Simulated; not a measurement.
# InAs: a line through an energy map, part 2 of 2

How does the energy of InAs (Fm-3m, No. 225; 2 atoms in the cell) vary with equal normal strain along x, y and z, at amplitude of mode 4 (122 cm⁻¹) = −0.297 Å?

DFT PBEsol, scalar-relativistic, plane waves, PAW. The steps go on from the part before.

**8. Variant: xc_grid 1, ecutwfc left out**

The input, input.yaml:

```yaml
crystal:
  lattice:
    - [0.0, 2.8500384438, 2.8500384438]
    - [2.8500384438, 0.0, 2.8500384438]
    - [2.8500384438, 2.8500384438, 0.0]
  atoms:
    - { symbol: In, position: [0.4657182851, 0.5342817149, 0.5342817149] }
    - { symbol: As, position: [0.0525370282, -0.0525370282, -0.0525370282] }
basis:
  xc_grid: 1
kpoints:
  mp_grid: { grid: [14, 14, 14] }
hamiltonian:
  xc: pbesol
  pseudopotentials: { kind: paw, paw: { folder: soft_1 } }
scf:
  occupations: { method: gaussian, width: 0.15 }
output:
  forces: true
  eigenvalues: true
  stress: true
```

Started as:

```
dft run input.yaml --threads 1 --pin off --max-ram 2048MiB --backend cpu --events-out ev --progress --plain --runs-dir out
```

Log, shortened:

```text
Warning: <dir> the record states the generating functional pbe (its physics header spells it `PBE`), which answers neither for hamiltonian.xc's functional nor for the pbesol family's — results may be inconsistent (PPs are generated against a specific XC)
[...]
Warning: RAYON_NUM_THREADS=1 ignored (pool sized by the plan → 1); use --threads N
[...]
Pseudopotentials: kind: paw
Pseudopotential: In, paw, valence charge 13, recommended cutoff 420 eV (normal), <dir>
Pseudopotential: As, paw, valence charge 15, recommended cutoff 420 eV (normal), <dir>
Functional definition: PBEsol
[...]
Crystal: 2 atoms, lattice volume = 46.300 Å³
Basis set: ecut = 420 eV, 893 PW (Γ)
Bands: 18, of which v1, the nominal top of the filled ones, is band 14 counted from 1 (13 counted from 0)
Symmetry: 8 space group operations
Space group: I4mm (ITA 107), of the structure as read, at distance tolerance 3.6e-5 Å
k-points: 244 of 2744 (time reversal used)
[...]
SCF iter   1: F=—  HF=-10338.209341 eV  |F-HF|=—  |Δ(HF+E_count)|=         —  Δρ=2.68e-2  dr2=2.55e-1  ethr=3.10e-3  ⟨swp⟩=5.6  Hψ=23141  notcnv=0
[...]
SCF iter   8: F=-10338.135108 eV  HF=-10338.135108 eV  |F-HF|=4.03e-9  |Δ(HF+E_count)|=   1.49e-7  Δρ=8.94e-6  dr2=4.39e-8  ethr=3.57e-10  ⟨swp⟩=3.2  Hψ=18582  notcnv=0
[...]
SCF converged after 8 iterations
Free energy (F): -10338.135108 eV
[...]
E sigma→0 (E₀):  -10338.128651 eV
Entropy (-TS):   -0.012914 eV (-6.457 meV/atom)
Fermi energy:    9.791231 eV
[...]
--- Forces (eV/Å), atoms counted from 1 ---
  atom   1  In    -2.95787772    -0.00000000     0.00000000
  atom   2  As     2.95780455    -0.00000000     0.00000000
[...]
--- Stress (GPa, compression-positive) ---
       23.956944      -0.000000       0.000000
        0.000000      -3.949117      -0.000000
        0.000000      -0.000000      -3.949117
  P = ⅓ Tr σ = 5.3529 GPa (53.529 kbar)
--- Band table (eV; the first three rows and the last of 244) ---
  k-point 0: bands = ["-25.2696", "-25.2495", "-25.2495", "-25.2478", "-25.2425", "-4.7455", "-4.5409", "-4.5409", "-4.4734", "-4.4624", "-2.5269", "9.4063", "9.5153", "9.9476", "9.9476", "15.5436", "15.5436", "16.9869"]
[...]
```

It took 36 s on 1 thread of Arm Neoverse N1, shared host; peak memory 0.46 GiB.

| run | ending | energy change | pressure (GPa) | gap (eV) | force (eV/Å) | cycles | time |
| --- | --- | --- | --- | --- | --- | --- | --- |
| step 7 | converged | 0 | 5.4 | 0.00 | 2.96 | 8 | 35 s |
| variant | converged | 0.0 meV/atom | 5.4 | 0.00 | 2.96 | 8 | 36 s |

Changing the numerical grids leaves the energy as it was (0.0 meV/atom).

**9. Grid point (−0.297 Å, 1.67 %)**

The input, input.yaml:

```yaml
crystal:
  lattice:
    - [0.0, 2.8737816978, 2.8737816978]
    - [2.8737816978, 0.0, 2.8737816978]
    - [2.8737816978, 2.8737816978, 0.0]
  atoms:
    - { symbol: In, position: [0.4657182851, 0.5342817149, 0.5342817149] }
    - { symbol: As, position: [0.0525370282, -0.0525370282, -0.0525370282] }
basis:
  ecutwfc: 420
kpoints:
  mp_grid: { grid: [14, 14, 14] }
hamiltonian:
  xc: pbesol
  pseudopotentials: { kind: paw, paw: { folder: soft_1 } }
scf:
  occupations: { method: gaussian, width: 0.15 }
output:
  forces: true
  stress: true
  eigenvalues: true
  write_density: true
  write_potential: true
  elf: true
  volumetric_format: npy
```

Started as:

```
dft run input.yaml --threads 1 --pin off --max-ram 2048MiB --backend cpu --events-out ev --progress --plain --runs-dir out
```

Log, shortened:

```text
Warning: <dir> the record states the generating functional pbe (its physics header spells it `PBE`), which answers neither for hamiltonian.xc's functional nor for the pbesol family's — results may be inconsistent (PPs are generated against a specific XC)
[...]
Warning: RAYON_NUM_THREADS=1 ignored (pool sized by the plan → 1); use --threads N
[...]
[... 4 set-up lines as earlier in the session ...]
[...]
Crystal: 2 atoms, lattice volume = 47.467 Å³
Basis set: ecut = 420 eV, 941 PW (Γ), exchange–correlation on 60×60×60 points (8 copies of the dense FFT grid, shifted against one another)
Bands: 18, of which v1, the nominal top of the filled ones, is band 14 counted from 1 (13 counted from 0)
[... 2 set-up lines as earlier in the session ...]
k-points: 244 of 2744 (time reversal used)
[...]
SCF iter   1: F=—  HF=-10338.240105 eV  |F-HF|=—  |Δ(HF+E_count)|=         —  Δρ=2.61e-2  dr2=2.48e-1  ethr=3.10e-3  ⟨swp⟩=5.6  Hψ=23060  notcnv=0
[...]
SCF iter   8: F=-10338.166813 eV  HF=-10338.166813 eV  |F-HF|=3.80e-9  |Δ(HF+E_count)|=   1.04e-7  Δρ=8.65e-6  dr2=3.88e-8  ethr=3.57e-10  ⟨swp⟩=9.3  Hψ=31520  notcnv=0
[...]
SCF converged after 8 iterations
Free energy (F): -10338.166813 eV
[...]
E sigma→0 (E₀):  -10338.160192 eV
Entropy (-TS):   -0.013242 eV (-6.621 meV/atom)
Fermi energy:    9.423841 eV
[...]
--- Forces (eV/Å), atoms counted from 1 ---
  atom   1  In    -2.69606705    -0.00000000     0.00000000
  atom   2  As     2.69598670    -0.00000000     0.00000000
[...]
--- Stress (GPa, compression-positive) ---
       20.518954       0.000000       0.000000
        0.000000      -5.164315       0.000000
        0.000000       0.000000      -5.164315
  P = ⅓ Tr σ = 3.3968 GPa (33.968 kbar)
--- Band table (eV; the first three rows and the last of 244) ---
  k-point 0: bands = ["-25.6204", "-25.6022", "-25.6022", "-25.6016", "-25.5969", "-5.0599", "-4.8698", "-4.8698", "-4.8093", "-4.7988", "-2.7317", "8.8936", "9.1252", "9.5864", "9.5864", "15.1109", "15.1109", "16.6094"]
[...]
```

Run time: 53 s. Hardware: 1 thread of Arm Neoverse N1, shared host; peak memory 0.47 GiB.

The maps below are laid out on this run's own conventional cell (a, b, c = 4.064, 4.064, 5.748 Å).

Density in a lattice plane of the grid's cell (edges 4.06 and 5.75 Å, at 0.000 of the third edge), which holds In and As.

Ten even steps from ' ' (0.03 e/Å³) to '@' (42.10 e/Å³):
```
@@++..                      ..++
++--                          --
..                              
                                
                                
                                
                                
....                          ..
::....                      ....
::....                      ....
....                          ..
                                
                                
                                
                                
                                
                                
                                
                                
==::                          ::
```
Columns run along the first of these edges and rows up along the second, over one cell in 16 and 20 even steps from the bottom left corner. Atoms in the plane (fractional): In at (0.00, 0.53), As at (0.00, 0.95).

ELF in the same plane.

Ten even steps from '0' (0.00) to '9' (0.70):
```
1148985212589841
1258874212478852
5688863101368886
9998742000247899
7777531000135777
3333321000123433
2233321000123332
0023321101123320
0013322111223310
0013322111223310
0123222111222321
3333222111222333
3333221101122333
2222110000011222
3222100000001222
6543210000012345
9987521000125789
9999852101258999
6799974111479997
1269985212589962
```
Columns run along the first of these edges and rows up along the second, over one cell in 16 and 20 even steps from the bottom left corner. Atoms in the plane (fractional): In at (0.00, 0.53), As at (0.00, 0.95).

Both are smooth fields of the valence electrons: close to the nuclei they are not physical.

Outside the cores ELF peaks at 0.71 on the As–In line, 1.0 Å from As; 0.70 beside As, off the lines to its neighbours, 0.9 Å from As.

That is 0.462 eV from the zero.

**10. Grid point (−0.297 Å, 2.50 %)**

Changes to input.yaml since step 9:

```diff
@@ -2,5 +2,5 @@
   lattice:
-    - [0.0, 2.8737816978, 2.8737816978]
-    - [2.8737816978, 0.0, 2.8737816978]
-    - [2.8737816978, 2.8737816978, 0.0]
+    - [0.0, 2.8972422939, 2.8972422939]
+    - [2.8972422939, 0.0, 2.8972422939]
+    - [2.8972422939, 2.8972422939, 0.0]
   atoms:
@@ -21,5 +21 @@
   eigenvalues: true
-  write_density: true
-  write_potential: true
-  elf: true
-  volumetric_format: npy
```

Started as:

```
dft run input.yaml --threads 1 --pin off --max-ram 2048MiB --backend cpu --events-out ev --progress --plain --runs-dir out
```

Log, shortened:

```text
[...]
SCF converged after 8 iterations
Free energy (F): -10338.185243 eV
[...]
E sigma→0 (E₀):  -10338.178462 eV
Entropy (-TS):   -0.013562 eV (-6.781 meV/atom)
Fermi energy:    9.073012 eV
[...]
--- Forces (eV/Å), atoms counted from 1 ---
  atom   1  In    -2.45316696    -0.00000000     0.00000000
  atom   2  As     2.45308408    -0.00000000     0.00000000
[...]
--- Stress (GPa, compression-positive) ---
       17.443533       0.000000       0.000000
        0.000000      -6.200931       0.000000
        0.000000       0.000000      -6.200931
  P = ⅓ Tr σ = 1.6806 GPa (16.806 kbar)
--- Band table (eV; the first three rows and the last of 244) ---
  k-point 0: bands = ["-25.9574", "-25.9413", "-25.9409", "-25.9409", "-25.9370", "-5.3631", "-5.1863", "-5.1863", "-5.1322", "-5.1223", "-2.9283", "8.3902", "8.7678", "9.2408", "9.2408", "14.6958", "14.6958", "16.2472"]
[...]
```

Run time: 37 s. Hardware: 1 thread of Arm Neoverse N1, shared host; peak memory 0.49 GiB.

Energy on the map's scale: 0.443 eV.

**11. Variant: ecutwfc 700 eV, dr2_threshold 1.0e-11**

Changes to input.yaml since step 10:

```diff
@@ -9,3 +9,3 @@
 basis:
-  ecutwfc: 420
+  ecutwfc: "700 eV"
 kpoints:
@@ -17,5 +17,6 @@
   occupations: { method: gaussian, width: 0.15 }
+  convergence: { dr2_threshold: 1.0e-11 }
 output:
   forces: true
+  eigenvalues: true
   stress: true
-  eigenvalues: true
```

Started as:

```
dft run input.yaml --threads 1 --pin off --max-ram 2048MiB --backend cpu --events-out ev --progress --plain --runs-dir out
```

Log, shortened:

```text
Warning: <dir> the record states the generating functional pbe (its physics header spells it `PBE`), which answers neither for hamiltonian.xc's functional nor for the pbesol family's — results may be inconsistent (PPs are generated against a specific XC)
[...]
Warning: RAYON_NUM_THREADS=1 ignored (pool sized by the plan → 1); use --threads N
[...]
[... 4 set-up lines as earlier in the session ...]
[...]
Crystal: 2 atoms, lattice volume = 48.639 Å³
Basis set: ecut = 700 eV, 2085 PW (Γ), exchange–correlation on 72×72×72 points (8 copies of the dense FFT grid, shifted against one another)
Bands: 18, of which v1, the nominal top of the filled ones, is band 14 counted from 1 (13 counted from 0)
[... 1 set-up line as earlier in the session ...]
Space group: I4mm (ITA 107), of the structure as read, at distance tolerance 3.7e-5 Å
k-points: 244 of 2744 (time reversal used)
[...]
SCF iter   1: F=—  HF=-10338.258720 eV  |F-HF|=—  |Δ(HF+E_count)|=         —  Δρ=2.54e-2  dr2=2.41e-1  ethr=3.10e-3  ⟨swp⟩=5.9  Hψ=23233  notcnv=0
[...]
SCF iter  12: F=-10338.186713 eV  HF=-10338.186713 eV  |F-HF|=3.64e-12  |Δ(HF+E_count)|=    0.00e0  Δρ=5.60e-8  dr2=1.23e-12  ethr=1.00e-12  ⟨swp⟩=5.7  Hψ=16992  notcnv=0
[...]
SCF converged after 12 iterations
Free energy (F): -10338.186713 eV
[...]
E sigma→0 (E₀):  -10338.179932 eV
Entropy (-TS):   -0.013562 eV (-6.781 meV/atom)
Fermi energy:    9.072906 eV
[...]
--- Forces (eV/Å), atoms counted from 1 ---
  atom   1  In    -2.45300650    -0.00000000     0.00000000
  atom   2  As     2.45300628    -0.00000000     0.00000000
[...]
--- Stress (GPa, compression-positive) ---
       17.442109       0.000000       0.000000
        0.000000      -6.200544       0.000000
        0.000000       0.000000      -6.200544
  P = ⅓ Tr σ = 1.6803 GPa (16.803 kbar)
--- Band table (eV; the first three rows and the last of 244) ---
  k-point 0: bands = ["-25.9596", "-25.9435", "-25.9431", "-25.9431", "-25.9392", "-5.3634", "-5.1866", "-5.1866", "-5.1326", "-5.1227", "-2.9284", "8.3902", "8.7678", "9.2407", "9.2407", "14.6954", "14.6954", "16.2466"]
[...]
```

It took 100 s on 1 thread of Arm Neoverse N1, shared host; peak memory 0.69 GiB.

| run | ending | energy change | pressure (GPa) | gap (eV) | force (eV/Å) | cycles | time |
| --- | --- | --- | --- | --- | --- | --- | --- |
| step 10 | converged | 0 | 1.7 | 0.00 | 2.45 | 8 | 37 s |
| variant | converged | -0.7 meV/atom | 1.7 | 0.00 | 2.45 | 12 | 100 s |

Changing the cutoff and convergence setting moves the energy by -0.7 meV/atom. More plane waves (700 against 420 eV) lower the energy, so the reference carries about that much basis error. Cost: 12 SCF cycles against 8, 100 s against 37 s.

**12. Results**

This closing draws on all 2 parts.

| equal normal strain along x, y and z (%) | step | energy (eV) | slope (eV per %) | pressure (GPa) | largest force on an atom (eV/Å) |
| --- | --- | --- | --- | --- | --- |
| −2.50 | 3 | 0.773 | −0.127 | 15.8 | 4.17 |
| −1.67 | 4 | 0.678 | −0.104 | 12.7 | 3.84 |
| −0.83 | 5 | 0.599 | −0.083 | 10.0 | 3.53 |
| 0.00 | 6 | 0.539 | −0.064 | 7.5 | 3.23 |
| 0.83 | 7 | 0.493 | −0.046 | 5.4 | 2.96 |
| 1.67 | 9 | 0.462 | −0.030 | 3.4 | 2.70 |
| 2.50 | 10 | 0.443 | −0.015 | 1.7 | 2.45 |

Energies count from the relaxed high-symmetry cell. Slopes come from the forces (and the stress, where the cell changes), not from differences of energies.

```
                                                                      run        outcome
            step 8, run with xc_grid 1, ecutwfc left out (against step 7)   0.0 meV/atom
step 11, run with ecutwfc 700 eV, dr2_threshold 1.0e-11 (against step 10)  -0.7 meV/atom
```

In words: The energy is lowest at the end of the line, 2.50 %, so the minimum along this coordinate may lie outside the range. The highest point computed, at −2.50 %, lies 0.330 eV above the lowest. This is one cut through a surface in two coordinates; the map's lowest point lies off it. A rigid map gives upper bounds: relaxing the other coordinates can only lower a point.
